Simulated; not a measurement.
**No³⁰⁺ in [Xe] 4f14 5d4: an all-electron calculation**

What are the levels of the nobelium ion No30+, how large are its shells, and how does its energy divide?

The numbers are computed with a radial shooting solver on a logarithmic mesh, Libxc functionals (scalar-relativistic Kohn-Sham, BP86, spin-polarised, spherical densities, finite nucleus; open shells are filled with parallel spins first), except any that are marked as measured or tabulated.

## 1. The atom as given

| Quantity | Value |
| --- | --- |
| element | nobelium (Z = 102) |
| charge | +30 |
| electrons | 72 |
| configuration | [Xe] 4f14 5d4 |
| nuclear rms radius | 5.8989 fm |

The outer shells:

No³⁰⁺
```
[Xe] core
4f [↑↓][↑↓][↑↓][↑↓][↑↓][↑↓][↑↓]
5d [↑ ][↑ ][↑ ][↑ ][  ]
```

In the logs a row gives level, spin channel, occupation and eigenvalue; Etot, Ekin, Encl (electron-nucleus), Eh (Hartree) and Exc are energies, all in hartree; err is the last residual, it the number of iterations.

## 2. The run

Settings of this run:

```text
Z 102
configuration [Xe] 4f14 5d4
relativity scalar-relativistic
functional b88,p86
spin polarised
nucleus finite rms 5.8989 fm
c 137.035999084
```

Launch:

```bash
$ python run_ks.py task.json out
```

All runs below come from this command, one after another.

Standard output:

```text
1s      1   1.0000       -5543.03637559
2s      1   1.0000       -1106.08622795
2p      1   3.0000        -887.18959678
3s      1   1.0000        -311.71942554
3p      1   3.0000        -252.29314474
3d      1   5.0000        -208.85627600
4s      1   1.0000        -106.46336650
4p      1   3.0000         -86.99481995
4d      1   5.0000         -70.35851520
4f      1   7.0000         -53.89059733
5s      1   1.0000         -46.77768283
5p      1   3.0000         -39.90307365
5d      1   4.0000         -33.42910151
1s      2   1.0000       -5543.03563375
2s      2   1.0000       -1106.03169690
2p      2   3.0000        -887.14056888
3s      2   1.0000        -311.69480206
3p      2   3.0000        -252.26677589
3d      2   5.0000        -208.81407651
4s      2   1.0000        -106.41276345
4p      2   3.0000         -86.94801612
4d      2   5.0000         -70.30241577
4f      2   7.0000         -53.83337509
5s      2   1.0000         -46.54756312
5p      2   3.0000         -39.63770665
5d      2   0.0000         -33.15492393
Etot -36166.50050517544
Ekin 44781.821864191246
Encl -91237.26062686299
Eh 10827.152982375146
Exc -538.2147248788472
err 7.53152797234483e-09
it 15
```

It took 0.35 s on 1 thread of Arm Neoverse N1, shared host; peak memory 0.23 GiB.

Residual by iteration: 1.2e+02, 7.1e+01, 3.2e+00, 2.0e+00, 8.9e-02, 2.5e-02, 2.1e-03, 2.7e-05, 3.6e-05, 1.6e-05, 8.2e-06, 8.4e-08, 4.7e-08, 7.5e-09, 7.5e-09.

## 3. Radial structure

From the orbitals of this run (lengths in bohr):

```csv
level,occupation,energy (eV),<r>,outermost maximum (interpolated),90 % within,nodes
1s up,1,-150834,0.01161,0.00663,0.0218,0
1s down,1,-150834,0.01161,0.00663,0.0218,0
2s up,1,-30098,0.04869,0.0408,0.0765,1
2s down,1,-30097,0.04869,0.0408,0.0765,1
2p up,3,-24142,0.04691,0.0361,0.0770,0
2p down,3,-24140,0.04691,0.0361,0.0770,0
3s up,1,-8482.3,0.1260,0.117,0.185,2
3s down,1,-8481.6,0.1260,0.117,0.185,2
3p up,3,-6865.2,0.1327,0.122,0.199,1
3p down,3,-6864.5,0.1327,0.122,0.199,1
3d up,5,-5683.3,0.1214,0.100,0.188,0
3d down,5,-5682.1,0.1214,0.100,0.188,0
4s up,1,-2897.0,0.2690,0.258,0.384,3
4s down,1,-2895.6,0.2690,0.258,0.384,3
4p up,3,-2367.2,0.2938,0.280,0.423,2
4p down,3,-2366.0,0.2938,0.280,0.423,2
4d up,5,-1914.6,0.3023,0.282,0.445,1
4d down,5,-1913.0,0.3022,0.282,0.444,1
4f up,7,-1466.4,0.2889,0.239,0.440,0
4f down,7,-1464.9,0.2886,0.239,0.440,0
5s up,1,-1272.9,0.5224,0.513,0.729,4
5s down,1,-1266.6,0.5213,0.511,0.728,4
5p up,3,-1085.8,0.5768,0.567,0.807,3
5p down,3,-1078.6,0.5760,0.566,0.807,3
5d up,4,-909.65,0.6233,0.611,0.881,2
5d down,0,-902.19,0.6232,0.610,0.882,2
```

Radial density 4πr²ρ:

```csv
r (bohr),4πr²ρ (e/bohr)
0.000560,19.36
0.000836,31.52
0.00124,49.23
0.00183,73.62
0.00273,104.2
0.00404,133.8
0.00598,151.9
0.00885,148.4
0.0132,133.2
0.0195,145.6
0.0289,193.5
0.0431,198.2
0.0639,163.1
0.0945,198.8
0.140,160.0
0.209,137.8
0.309,123.8
0.457,50.38
0.682,24.56
1.01,2.197
```

Electron localisation function: r (bohr), ELF and a bar.

```
 0.000493  1.00 ##############################
 0.000730  1.00 ##############################
  0.00109  1.00 ##############################
  0.00161  1.00 ##############################
  0.00238  1.00 ##############################
  0.00353  1.00 ##############################
  0.00526  0.98 #############################
  0.00779  0.89 ###########################
   0.0115  0.55 ################
   0.0172  0.34 ##########
   0.0254  0.61 ##################
   0.0377  0.74 ######################
   0.0557  0.42 ############
   0.0831  0.52 ################
    0.123  0.66 ####################
    0.182  0.33 ##########
    0.272  0.71 #####################
    0.402  0.37 ###########
    0.595  0.68 ####################
    0.881  0.46 ##############
     1.31  0.00
```

Radial Coulomb (F) and exchange (G) integrals, eV:

```csv
integral,shells,value
F0,"5d, 5d",39.098
F2,"5d, 5d",20.741
F4,"5d, 5d",14.387
F0,"5d, 5p",40.543
F2,"5d, 5p",21.474
G1,"5d, 5p",27.077
G3,"5d, 5p",17.302
F0,"5d, 5s",42.185
G2,"5d, 5s",19.452
F0,"5d, 4f",48.663
```

X-ray form factor f at sin θ/λ (1/Å): 0.05: 71.85, 0.15: 70.68, 0.25: 68.46, 0.4: 63.58, 0.6: 55.56, 1: 40.56, 1.5: 28.39.

## 4. What came out

| quantity | value |
| --- | --- |
| total energy | -36166.5005 hartree |
| exchange-correlation share of it | 1.49 % |
| −T/E | 1.2382 |
| highest occupied level | 5d up, -909.65 eV |
| most extended occupied level | 5d up, <r> = 0.623 bohr |
| radius at density 0.001 e/bohr³ | 1.43 bohr |
| maxima of the radial density | 4 |
| ionisation energy, NIST | 934 (theory) eV |

5 principal shells are occupied and 4 maxima appear in the radial density; where shells overlap, one shows as a shoulder or not at all. Relativity lifts −T/E to 1.238. Minus the highest eigenvalue, 909.65 eV, is 97 % of the tabulated ionisation energy (934 eV). Open shells are spherical and high-spin; term and fine-structure splittings are not resolved. Spin-orbit splitting is averaged out at the scalar-relativistic level.
